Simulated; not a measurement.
# Ti: stress in a strained cell

Ti is deformed so: equal xy, yz and zx engineering shear strains of -2 %. What stress and forces result, by LAPW, PAW and all-electron datasets made for the crystal?

Computed with an electronic-structure code (DFT LDA, scalar-relativistic, unless a step's input says otherwise).

## 1. Starting point

It takes space group Fm-3m (No. 225, cubic). Conventional cell: a = 4.060 Å, b = 4.060 Å, c = 4.060 Å, α = 90.00°, β = 90.00°, γ = 90.00°. Around Ti (site symmetry m-3m) lie 12 Ti at 2.87 Å.

Coordinates:

```xyz
1
Lattice="0.0000 2.0300 2.0300 2.0300 0.0000 2.0300 2.0300 2.0300 0.0000" Properties=species:S:1:pos:R:3 pbc="T T T"
Ti    0.0000    0.0000    0.0000
```

## 2. The deformed structure

Space group Fm-3m before, R-3m after.

## 3. Full-potential LAPW

Contents of input.yaml:

```yaml
crystal:
  lattice:
    - [-0.0406, 2.0097, 2.0097]
    - [2.0097, -0.0406, 2.0097]
    - [2.0097, 2.0097, -0.0406]
  atoms:
    - { symbol: Ti, position: [0.0, 0.0, 0.0] }
kpoints:
  mp_grid: { grid: [14, 14, 14] }
  band_path:
    path:
      - [0.0, 0.0, 0.0]
      - [0.5, 0.5, 0.5]
      - [0.2551801333, 0.5, 0.7448198667]
      - [-0.2551801333, 0.2551801333, 0.5]
      - [0.0, 0.0, 0.5]
      - [0.0, 0.0, 0.0]
      - [-0.3775900666, 0.0, 0.3775900666]
      - [0.0, 0.3775900666, 0.6224099334]
      - [0.0, 0.5, 0.5]
    npoints: 5
scf:
  occupations: { method: fermi_dirac, width: 0.05 }
hamiltonian:
  xc: lda
  pseudopotentials: { kind: all_electron, lapw: { basis_error: 0.00025 } }
output:
  forces: true
  stress: true
  eigenvalues: true
```

Command:

```console
$ dft run input.yaml --threads 1 --pin off --max-ram 3072MiB --backend cpu --events-out ev --progress --plain --runs-dir out
```

What it wrote (excerpt; [...] marks lines left out):

```text
LAPW: plane waves up to 8.322 Å⁻¹, error target 2.5e-4 eV per atom; small_component_spin mean_spin; Ti in spheres of 1.421 Å, 12 of its electrons in bands, Dirac shells []
[...]
Pseudopotentials: kind: all_electron
Pseudopotential: Ti, LAPW, valence charge 12, Koelling and Harmon's equation, gaussian nucleus
Functional definition: SPW92
[...]
Crystal: 1 atoms, lattice volume = 16.726 Å³
Basis set: ecut = 263.84597412676607 eV, 169 PW (Γ), exchange–correlation at level 2
Bands: 10, of which v1, the nominal top of the filled ones, is band 6 counted from 1 (5 counted from 0)
Symmetry: 12 space group operations
Space group: R-3m (ITA 166), of the structure as read, at distance tolerance 2.6e-5 Å
k-points: 288 of 2744
[...]
SCF iter   1: F=—  HF=-23184.157305 eV  |F-HF|=—  |Δ(HF+E_count)|=         —  Δρ=2.05e-2  dr2=4.37e-2  ethr=3.59e-4  ⟨swp⟩=2.9  Hψ=21533  notcnv=0
[...]
the basis was enlarged: its passes take 243.8 KiB over the memory plan, 1 of 1 planned eigensolver slots
[...]
SCF iter   6: F=-23184.005154 eV  HF=-23184.005154 eV  |F-HF|=1.84e-8  |Δ(HF+E_count)|=   1.83e-8  Δρ=6.00e-6  dr2=4.59e-9  ethr=9.10e-10  ⟨swp⟩=2.1  Hψ=8500  notcnv=0
[...]
NSCF: frozen V_eff on 41 k-points
SCF converged after 6 iterations
Free energy (F): -23184.005154 eV
[...]
E sigma→0 (E₀):  -23183.997836 eV
Entropy (-TS):   -0.014636 eV (-14.636 meV/atom)
Fermi energy:    13.987963 eV
[...]
--- Forces (eV/Å), atoms counted from 1 ---
  atom   1  Ti    -0.00000000     0.00000000     0.00000000
[...]
--- Stress (GPa, compression-positive) ---
       -4.829142       1.075297       1.075297
        1.075297      -4.829142       1.075297
        1.075297       1.075297      -4.829142
  P = ⅓ Tr σ = -4.8291 GPa (-48.291 kbar)
--- Band table (eV; the first three rows and the last of 288) ---
  k-point 0: bands = ["-42.0368", "-18.1713", "-18.1713", "-18.1312", "7.9013", "14.7453", "14.7453", "15.0800", "16.5699", "16.5699"]
[...]
```

It took 14 s on 1 thread of Arm Neoverse V2, shared host; peak memory 0.39 GiB.

In short: pressure -4.83 GPa; no gap.

## 4. PAW with frozen cores

Contents of input.yaml:

```yaml
crystal:
  lattice:
    - [-0.0406, 2.0097, 2.0097]
    - [2.0097, -0.0406, 2.0097]
    - [2.0097, 2.0097, -0.0406]
  atoms:
    - { symbol: Ti, position: [0.0, 0.0, 0.0] }
kpoints:
  mp_grid: { grid: [14, 14, 14] }
scf:
  occupations: { method: fermi_dirac, width: 0.05 }
hamiltonian:
  xc: lda
  pseudopotentials: { kind: paw }
output:
  forces: true
  stress: true
  eigenvalues: true
  efg: { contact_densities: true }
  write_density: true
  write_potential: true
  elf: true
  volumetric_format: npy
```

Command:

```console
$ dft run input.yaml --threads 1 --pin off --max-ram 3072MiB --backend cpu --events-out ev --progress --plain --runs-dir out
```

What it wrote (excerpt; [...] marks lines left out):

```text
[...]
Pseudopotentials: kind: paw
Pseudopotential: Ti, paw, valence charge 12, recommended cutoff 420 eV (normal)
[... 1 set-up line as earlier in the session ...]
[...]
Crystal: 1 atoms, lattice volume = 16.726 Å³
Basis set: ecut = 420 eV, 331 PW (Γ)
Bands: 10, of which v1, the nominal top of the filled ones, is band 6 counted from 1 (5 counted from 0)
[... 2 set-up lines as earlier in the session ...]
k-points: 288 of 2744
[...]
SCF iter   1: F=—  HF=-2450.242009 eV  |F-HF|=—  |Δ(HF+E_count)|=         —  Δρ=5.96e-3  dr2=2.10e-3  ethr=1.77e-3  ⟨swp⟩=4.4  Hψ=15399  notcnv=0
[...]
SCF iter   6: F=-2450.241757 eV  HF=-2450.241757 eV  |F-HF|=9.09e-12  |Δ(HF+E_count)|=   2.51e-9  Δρ=7.36e-7  dr2=1.98e-11  ethr=6.61e-11  ⟨swp⟩=4.2  Hψ=12555  notcnv=0
[...]
SCF converged after 6 iterations
Free energy (F): -2450.241757 eV
[...]
E sigma→0 (E₀):  -2450.234433 eV
Entropy (-TS):   -0.014649 eV (-14.649 meV/atom)
Fermi energy:    13.553913 eV
[...]
--- Forces (eV/Å), atoms counted from 1 ---
  atom   1  Ti     0.00000000    -0.00000000     0.00000000
[...]
--- Stress (GPa, compression-positive) ---
       -4.838470       1.075618       1.075618
        1.075618      -4.838470       1.075618
        1.075618       1.075618      -4.838470
  P = ⅓ Tr σ = -4.8385 GPa (-48.385 kbar)
--- PAW observables at the nuclei: V_zz in 10²¹ V/m², potentials from the cell's mean, atoms counted from 1 ---
  atom   1  Ti V_zz =    +0.833843   η = 0.0000   by run symmetry: allowed
            electrostatic potential = -2531.785512 V   contact ρ = 56426.344642 e/Å³
--- Band table (eV; the first three rows and the last of 288) ---
  k-point 0: bands = ["-42.4818", "-18.6131", "-18.6131", "-18.5731", "7.4670", "14.3107", "14.3107", "14.6451", "16.1339", "16.1339"]
[...]
```

Wall time 3.4 s (1 thread of Arm Neoverse V2, shared host); peak memory 0.36 GiB.

Read from it: pressure -4.84 GPa; no gap; Vzz Ti 0.83 (η = 0.00) (10²¹ V/m²).

The fields are shown in the conventional cell of this run's space group, carried over from its grid by interpolation.

Density in a lattice plane of the grid's cell (edges 2.90 and 6.89 Å, at 0.000 of the third edge), which holds Ti.

Values in e/Å³, 12 rows by 6 columns:
```
 4.04  1.52  0.26  0.19  0.26  1.52
 0.27  0.22  0.19  0.18  0.19  0.22
 0.21  0.21  0.26  0.32  0.26  0.21
 0.19  0.21  0.43  0.85  0.43  0.21
 0.17  0.18  0.26  0.36  0.26  0.18
 0.17  0.17  0.19  0.20  0.19  0.17
 0.17  0.18  0.26  0.36  0.26  0.18
 0.19  0.21  0.43  0.85  0.43  0.21
 0.21  0.21  0.26  0.32  0.26  0.21
 0.27  0.22  0.19  0.18  0.19  0.22
 4.04  1.52  0.26  0.19  0.26  1.52
10.23  5.67  0.47  0.19  0.47  5.67
```
Columns run along the first of these edges and rows up along the second, over one cell in 6 and 12 even steps from the bottom left corner. Atoms in the plane (fractional): Ti at (0.00, 0.00).

ELF in the same plane.

Values, 12 rows by 6 columns:
```
0.66 0.47 0.14 0.40 0.14 0.47
0.20 0.21 0.30 0.35 0.30 0.21
0.65 0.41 0.13 0.11 0.13 0.41
0.51 0.23 0.18 0.35 0.18 0.23
0.58 0.33 0.13 0.17 0.13 0.33
0.73 0.59 0.31 0.22 0.31 0.59
0.58 0.33 0.13 0.17 0.13 0.33
0.51 0.23 0.18 0.35 0.18 0.23
0.65 0.41 0.13 0.11 0.13 0.41
0.20 0.21 0.30 0.35 0.30 0.21
0.66 0.47 0.14 0.40 0.14 0.47
0.00 0.58 0.20 0.24 0.20 0.58
```
Columns run along the first of these edges and rows up along the second, over one cell in 6 and 12 even steps from the bottom left corner. Atoms in the plane (fractional): Ti at (0.00, 0.00).

Both are smooth fields of the valence electrons: close to the nuclei they are not physical.

Maxima of ELF outside the ion cores: 0.73 between the atoms, 2.0 Å from Ti.

## 5. All-electron PAW on datasets made for the crystal

input.yaml, as its differences from that of step 4:

```diff
@@ -13,3 +13,3 @@
   xc: lda
-  pseudopotentials: { kind: paw }
+  pseudopotentials: { kind: all_electron, datasets: crystal }
 output:
@@ -19,5 +19 @@
   efg: { contact_densities: true }
-  write_density: true
-  write_potential: true
-  elf: true
-  volumetric_format: npy
```

Command:

```console
$ dft run input.yaml --threads 1 --pin off --max-ram 3072MiB --backend cpu --events-out ev --progress --plain --runs-dir out
```

What it wrote (excerpt; [...] marks lines left out):

```text
[...]
band count auto-derived: 7 (N_el = 4.0; filled up to band 2; 6 by the electrons, moments and atoms)
[...]
[... 1 set-up line as earlier in the session ...]
Pseudopotential: Ti, paw, valence charge 12, recommended cutoff 260 eV (normal), Koelling and Harmon's equation, gaussian nucleus
[... 1 set-up line as earlier in the session ...]
[...]
Crystal: 1 atoms, lattice volume = 16.726 Å³
Basis set: ecut = 260 eV, 169 PW (Γ)
Bands: 7, of which v1, the nominal top of the filled ones, is band 2 counted from 1 (1 counted from 0)
[... 2 set-up lines as earlier in the session ...]
k-points: 288 of 2744
[...]
SCF iter   1: F=—  HF=-23184.308478 eV  |F-HF|=—  |Δ(HF+E_count)|=         —  Δρ=6.55e-2  dr2=6.78e-1  ethr=1.70e-2  ⟨swp⟩=2.0  Hψ=12535  notcnv=0
[...]
Fermi energy:    13.987825 eV
[...]
  The terms above E_closure are by the made datasets' own strengths, without shells solved beside the bands.
--- Forces (eV/Å), atoms counted from 1 ---
  atom   1  Ti     0.00000000     0.00000000     0.00000000
[...]
--- Stress (GPa, compression-positive) ---
       -4.826927       1.075201       1.075201
        1.075201      -4.826927       1.075201
        1.075201       1.075201      -4.826927
  P = ⅓ Tr σ = -4.8269 GPa (-48.269 kbar)
  It holds what live shells' own plane waves past their cutoff add
--- PAW observables at the nuclei: V_zz in 10²¹ V/m², potentials from the cell's mean, atoms counted from 1 ---
  atom   1  Ti V_zz =    +0.802006   η = 0.0000   by run symmetry: allowed
            electrostatic potential = -2528.740319 V   contact ρ = 56472.870048 e/Å³
--- Band table (eV; the first three rows and the last of 288) ---
  k-point 0: bands = ["7.9013", "14.7451", "14.7451", "15.0798", "16.5696"]
[...]
```

Run time: 5.9 s. Hardware: 1 thread of Arm Neoverse V2, shared host; peak memory 0.36 GiB.

Result: pressure -4.83 GPa; no gap; Vzz Ti 0.80 (η = 0.00) (10²¹ V/m²).

## 6. Side by side

Stress (GPa, compression positive):

```csv
method,xx,yy,zz,yz,xz,xy
LAPW,-4.83,-4.83,-4.83,1.08,1.08,1.08
PAW,-4.84,-4.84,-4.84,1.08,1.08,1.08
crystal datasets,-4.83,-4.83,-4.83,1.08,1.08,1.08
```

| method | pressure (GPa) | Vzz Ti (10²¹ V/m²) | SCF cycles, all passes |
| --- | --- | --- | --- |
| LAPW | -4.83 | – | 6 |
| PAW | -4.84 | 0.83 | 6 |
| crystal datasets | -4.83 | 0.80 | 7 |

## 7. Outcome

| quantity | value |
| --- | --- |
| pressure | LAPW -4.83, PAW -4.84, crystal datasets -4.83 GPa |
| largest shear or deviatoric stress (LAPW) | 1.08 GPa |

The largest part of the stress beyond the pressure is 1.08 GPa in size. No run of the undeformed cell stands beside it, so the pressure holds what the given cell had before the change. PAW: stress within 0.01 GPa of LAPW. Crystal datasets: stress within 0.01 GPa of LAPW.
